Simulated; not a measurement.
# Li3Ga2: varying the input, part 2 of 2

The task: vary one input for Li3Ga2 at random, run each variation, and where one fails, undo its changes one group at a time.

DFT PBE, scalar-relativistic, plane waves, PAW for the reference; the trials change it, as their inputs show. The steps go on from the part before.

These settings were drawn at random to show what each does; none of the numbers is a converged property of the crystal.

The input of step 2, to which the differences refer:

```yaml
crystal:
  lattice:
    - [2.1834993638, 1.2606439455, 4.632]
    - [-2.1834993638, 1.2606439455, 4.632]
    - [0.0, -2.521287891, 4.632]
  atoms:
    - { symbol: Li, position: [0.405, 0.405, 0.405] }
    - { symbol: Li, position: [0.595, 0.595, 0.595] }
    - { symbol: Li, position: [0.0, 0.0, 0.0] }
    - { symbol: Ga, position: [0.8013, 0.8013, 0.8013] }
    - { symbol: Ga, position: [0.1987, 0.1987, 0.1987] }
basis:
  ecutwfc: 420
kpoints:
  mp_grid: { grid: [6, 6, 6] }
hamiltonian:
  xc: pbe
scf:
  occupations: { method: gaussian, width: 0.1 }
output:
  forces: true
  stress: true
  eigenvalues: true
```

## (7) Trial 4

Changes to input.yaml since step 2:

```diff
@@ -11,2 +11,3 @@
     - { symbol: Ga, position: [0.1987, 0.1987, 0.1987] }
+total_charge: 0.25
 basis:
```

The run is started by

```console
$ dft run input.yaml --threads 1 --pin off --max-ram 1331MiB --backend cpu --events-out ev --progress --plain --runs-dir out
```

What it wrote, cut to the lines that bear on the results:

```text
Warning: RAYON_NUM_THREADS=1 ignored (pool sized by the plan → 1); use --threads N
[...]
Pseudopotentials: kind: paw
Pseudopotential: Li, paw, valence charge 3, recommended cutoff 420 eV (normal), Li.paw
Pseudopotential: Ga, paw, valence charge 13, recommended cutoff 420 eV (normal), Ga.paw
Functional definition: PBE
[...]
Crystal: 5 atoms, lattice volume = 76.501 Å³
Basis set: ecut = 420 eV, 1509 PW (Γ), exchange–correlation on 72×72×72 points (8 copies of the dense FFT grid, shifted against one another)
Bands: 23, of which v1, the nominal top of the filled ones, is band 17 counted from 1 (16 counted from 0)
Symmetry: 12 space group operations
Space group: R-3m (ITA 166), of the structure as read, at distance tolerance 4.2e-5 Å
k-points: 32 of 216
[...]
SCF iter   1: F=—  HF=-8183.422323 eV  |F-HF|=—  |Δ(HF+E_count)|=         —  Δρ=2.63e-2  dr2=4.03e-1  ethr=1.77e-3  ⟨swp⟩=5.6  Hψ=3163  notcnv=0
[...]
SCF iter   8: F=-8183.254759 eV  HF=-8183.254759 eV  |F-HF|=1.43e-10  |Δ(HF+E_count)|=   2.63e-9  Δρ=4.88e-7  dr2=3.05e-10  ethr=2.77e-11  ⟨swp⟩=2.0  Hψ=2079  notcnv=0
[...]
SCF converged after 8 iterations
Free energy (F): -8183.254759 eV
[...]
E sigma→0 (E₀):  -8183.252279 eV
Entropy (-TS):   -0.004959 eV (-0.992 meV/atom)
Fermi energy:    6.028102 eV
[...]
--- Forces (eV/Å), atoms counted from 1 ---
  atom   1  Li    -0.00000000    -0.00000000    -0.08435160
  atom   2  Li    -0.00000000     0.00000000     0.08435160
  atom   3  Li    -0.00000000     0.00000000    -0.00000000
  atom   4  Ga     0.00000000     0.00000000    -0.10073015
  atom   5  Ga     0.00000000    -0.00000000     0.10073015
[...]
--- Stress (GPa, compression-positive) ---
        2.939419       0.000000       0.000000
        0.000000       2.939419      -0.000000
        0.000000      -0.000000       3.082978
  P = ⅓ Tr σ = 2.9873 GPa (29.873 kbar)
--- Band table (eV; the first three rows and the last of 32) ---
[... band rows left out ...]
[...]
```

Wall time 8.5 s (1 thread of an x86-64 CPU, shared host); peak memory 0.38 GiB.

The run converges in 8 SCF iterations on 32 irreducible k-points: pressure 2.99 GPa (with the neutralising background of the charged cell), largest force 0.101 eV/Å, no gap on the mesh.

## (8) Trial 5

Changes to input.yaml since step 2:

```diff
@@ -2,5 +2,5 @@
   lattice:
-    - [2.1834993638, 1.2606439455, 4.632]
-    - [-2.1834993638, 1.2606439455, 4.632]
-    - [0.0, -2.521287891, 4.632]
+    - [2.3138510052, 1.3359025007, 4.9085234618]
+    - [-2.3138510052, 1.3359025007, 4.9085234618]
+    - [0.0, -2.6718050015, 4.9085234618]
   atoms:
@@ -16,5 +16,6 @@
 hamiltonian:
-  xc: pbe
+  xc: revpbe
 scf:
   occupations: { method: gaussian, width: 0.1 }
+  max_iter: 100
 output:
@@ -23 +24,2 @@
   eigenvalues: true
+  efg: {}
```

The run is started by

```console
$ dft run input.yaml --threads 1 --pin off --max-ram 1331MiB --backend cpu --events-out ev --progress --plain --runs-dir out
```

What it wrote, cut to the lines that bear on the results:

```text
Warning: RAYON_NUM_THREADS=1 ignored (pool sized by the plan → 1); use --threads N
[...]
Pseudopotentials: kind: paw
Pseudopotential: Li, paw, valence charge 3, recommended cutoff 420 eV (normal), Li.paw
Pseudopotential: Ga, paw, valence charge 13, recommended cutoff 420 eV (normal), Ga.paw
Functional definition: revPBE
[...]
Crystal: 5 atoms, lattice volume = 91.036 Å³
Basis set: ecut = 420 eV, 1763 PW (Γ), exchange–correlation on 80×80×80 points (8 copies of the dense FFT grid, shifted against one another)
Bands: 23, of which v1, the nominal top of the filled ones, is band 18 counted from 1 (17 counted from 0)
Symmetry: 12 space group operations
Space group: R-3m (ITA 166), of the structure as read, at distance tolerance 4.5e-5 Å
k-points: 32 of 216
[...]
SCF iter   1: F=—  HF=-8191.137493 eV  |F-HF|=—  |Δ(HF+E_count)|=         —  Δρ=2.70e-3  dr2=4.12e-3  ethr=1.77e-3  ⟨swp⟩=5.7  Hψ=3152  notcnv=0
[...]
  atom   5  Ga     0.00000000    -0.00000000     0.11433979
[...]
--- Stress (GPa, compression-positive) ---
       -3.958719      -0.000000      -0.000000
       -0.000000      -3.958719      -0.000000
       -0.000000      -0.000000      -3.050962
  P = ⅓ Tr σ = -3.6561 GPa (-36.561 kbar)
--- PAW observables at the nuclei: V_zz in 10²¹ V/m², potentials from the cell's mean, atoms counted from 1 ---
  atom   1  Li V_zz =    -0.001675   η = 0.0000   by run symmetry: allowed
            electrostatic potential = -166.199453 V   contact ρ = none
  atom   2  Li V_zz =    -0.001675   η = 0.0000   by run symmetry: allowed
            electrostatic potential = -166.199453 V   contact ρ = none
  atom   3  Li V_zz =    -0.060976   η = 0.0000   by run symmetry: allowed
            electrostatic potential = -165.967807 V   contact ρ = none
[...]
            electrostatic potential = -4127.079627 V   contact ρ = none
[...]
            electrostatic potential = -4127.079627 V   contact ρ = none
--- Band table (eV; the first three rows and the last of 32) ---
[... band rows left out ...]
[...]
```

Run time: 9.4 s. Hardware: 1 thread of an x86-64 CPU, shared host; peak memory 0.43 GiB.

The run converges in 7 SCF iterations on 32 irreducible k-points: pressure -3.66 GPa, largest force 0.114 eV/Å, no gap on the mesh. Forces of this functional on these PAW sets can be off by 10 %.

## (9) Trial 6

Changes to input.yaml since step 2:

```diff
@@ -12,9 +12,12 @@
 basis:
-  ecutwfc: 420
+  ecutwfc: "35 Ry"
 kpoints:
-  mp_grid: { grid: [6, 6, 6] }
+  mp_grid: { kspacing: 0.86 }
 hamiltonian:
   xc: pbe
+  dispersion: d3bjatm
 scf:
-  occupations: { method: gaussian, width: 0.1 }
+  occupations: { method: gaussian, width: "0.02 Ry" }
+  lower_state_search: "off"
+  max_iter: 300
 output:
@@ -23 +26,5 @@
   eigenvalues: true
+relax:
+  adjacent_minimum: "off"
+  f_tol: 0.006
+  max_steps: 10
```

The run is started by

```console
$ dft run input.yaml --threads 1 --pin off --max-ram 1331MiB --backend cpu --events-out ev --progress --plain --runs-dir out
```

What it wrote, cut to the lines that bear on the results:

```text
Warning: output.stress: scf.convergence.dr2_threshold = 3.6e-8 eV (the default of a walk held to its f_tol) is looser than the 5e-10 eV advised for a printed stress (1e-10 eV for each atom of the cell: 5). What an SCF threshold leaves in a stress goes as its square root, and in the free [...]
Warning: RAYON_NUM_THREADS=1 ignored (pool sized by the plan → 1); use --threads N
[...]
Pseudopotentials: kind: paw
Pseudopotential: Li, paw, valence charge 3, recommended cutoff 420 eV (normal), Li.paw
Pseudopotential: Ga, paw, valence charge 13, recommended cutoff 420 eV (normal), Ga.paw
Functional definition: PBE
[...]
Crystal: 5 atoms, lattice volume = 76.501 Å³
Basis set: ecut = 476.19925930478996 eV, 1823 PW (Γ), exchange–correlation on 80×80×80 points (8 copies of the dense FFT grid, shifted against one another)
Bands: 23, of which v1, the nominal top of the filled ones, is band 18 counted from 1 (17 counted from 0)
Symmetry: 12 space group operations
Space group: R-3m (ITA 166), of the structure as read, at distance tolerance 4.2e-5 Å
[...]
  atom   1  Li     0.00000000     0.00000000    -0.00223136
  atom   2  Li     0.00000000    -0.00000000     0.00223136
  atom   3  Li    -0.00000000    -0.00000000    -0.00000000
  atom   4  Ga    -0.00000000     0.00000000    -0.00568324
  atom   5  Ga     0.00000000    -0.00000000     0.00568324
[...]
--- Stress (GPa, compression-positive) ---
       -2.211135      -0.000000      -0.000000
        0.000000      -2.211135      -0.000000
        0.000000       0.000000      -2.565335
  P = ⅓ Tr σ = -2.3292 GPa (-23.292 kbar)
--- Band table (eV; the first three rows and the last of 6) ---
[... band rows left out ...]
[...]
--- Relaxed structure (4 steps of the walk, 4 accepted, 0 SCFs on fresh bases) ---
  F+E_penalty+E_count = -8182.77951933 eV   max|allowed force component| = 5.683e-3 eV/Å
  atoms:
    - { symbol: Li, position: [0.40477868239756104, 0.40477868239756104, 0.40477868239756104] }
    - { symbol: Li, position: [0.595221317602439, 0.595221317602439, 0.595221317602439] }
    - { symbol: Li, position: [2.996068179579978e-19, 2.9960681795799795e-19, 2.99606817957998e-19] }
    - { symbol: Ga, position: [0.7930232878879659, 0.7930232878879659, 0.793023287887966] }
    - { symbol: Ga, position: [0.20697671211203397, 0.20697671211203397, 0.206976712112034] }
```

Run time: 10 s. Hardware: 1 thread of an x86-64 CPU, shared host; peak memory 0.37 GiB.

The steps of the relaxation:

| step | energy from step 1 (eV/cell) | largest force component (eV/Å) |
| --- | --- | --- |
| 1 | 0.0000 | 0.4405 |
| 2 | -0.0471 | 0.1613 |
| 3 | -0.0559 | 0.0130 |
| 4 | -0.0559 | 0.0057 |

Step 1 is the start.

The relaxation ends after 4 steps and 23 SCF iterations, 11.2 meV per atom under its start, at 15.30 Å³/atom: pressure -2.33 GPa, largest force 0.006 eV/Å, no gap on the mesh.

## (10) Results

This closing draws on all 2 parts.

| trial | keys drawn | first outcome | set back | last run, energy against the reference (per atom) | its CPU time |
| --- | --- | --- | --- | --- | --- |
| 1 | the band count, the dispersion correction, the outputs asked | converged | none | n/a | 7.6 s |
| 2 | the k-points, the occupations, an unknown key | refused | an unknown key | 129 meV | 2.4 s |
| 3 | the wavefunction cutoff, the SCF limits, the mixing, the occupations, the spin settings, the functional | converged | none | n/a | 4.8 s |
| 4 | the charge | converged | none | n/a | 8.3 s |
| 5 | the structure, the SCF limits, the outputs asked, the functional | converged | none | n/a | 9.3 s |
| 6 | the dispersion correction, the wavefunction cutoff, the SCF limits, the k-points, the occupations, the search for lower states, the task | converged | none | n/a | 10 s |

Of the 6 drawn inputs in this table 5 converged at once. Energies (at zero smearing) are compared only where functional, U, dispersion, potentials, charge, fields and number of atoms are the reference's. The inputs are trials, many of them unsound on purpose. Their numbers show the effect of the settings and aren't properties of the material.
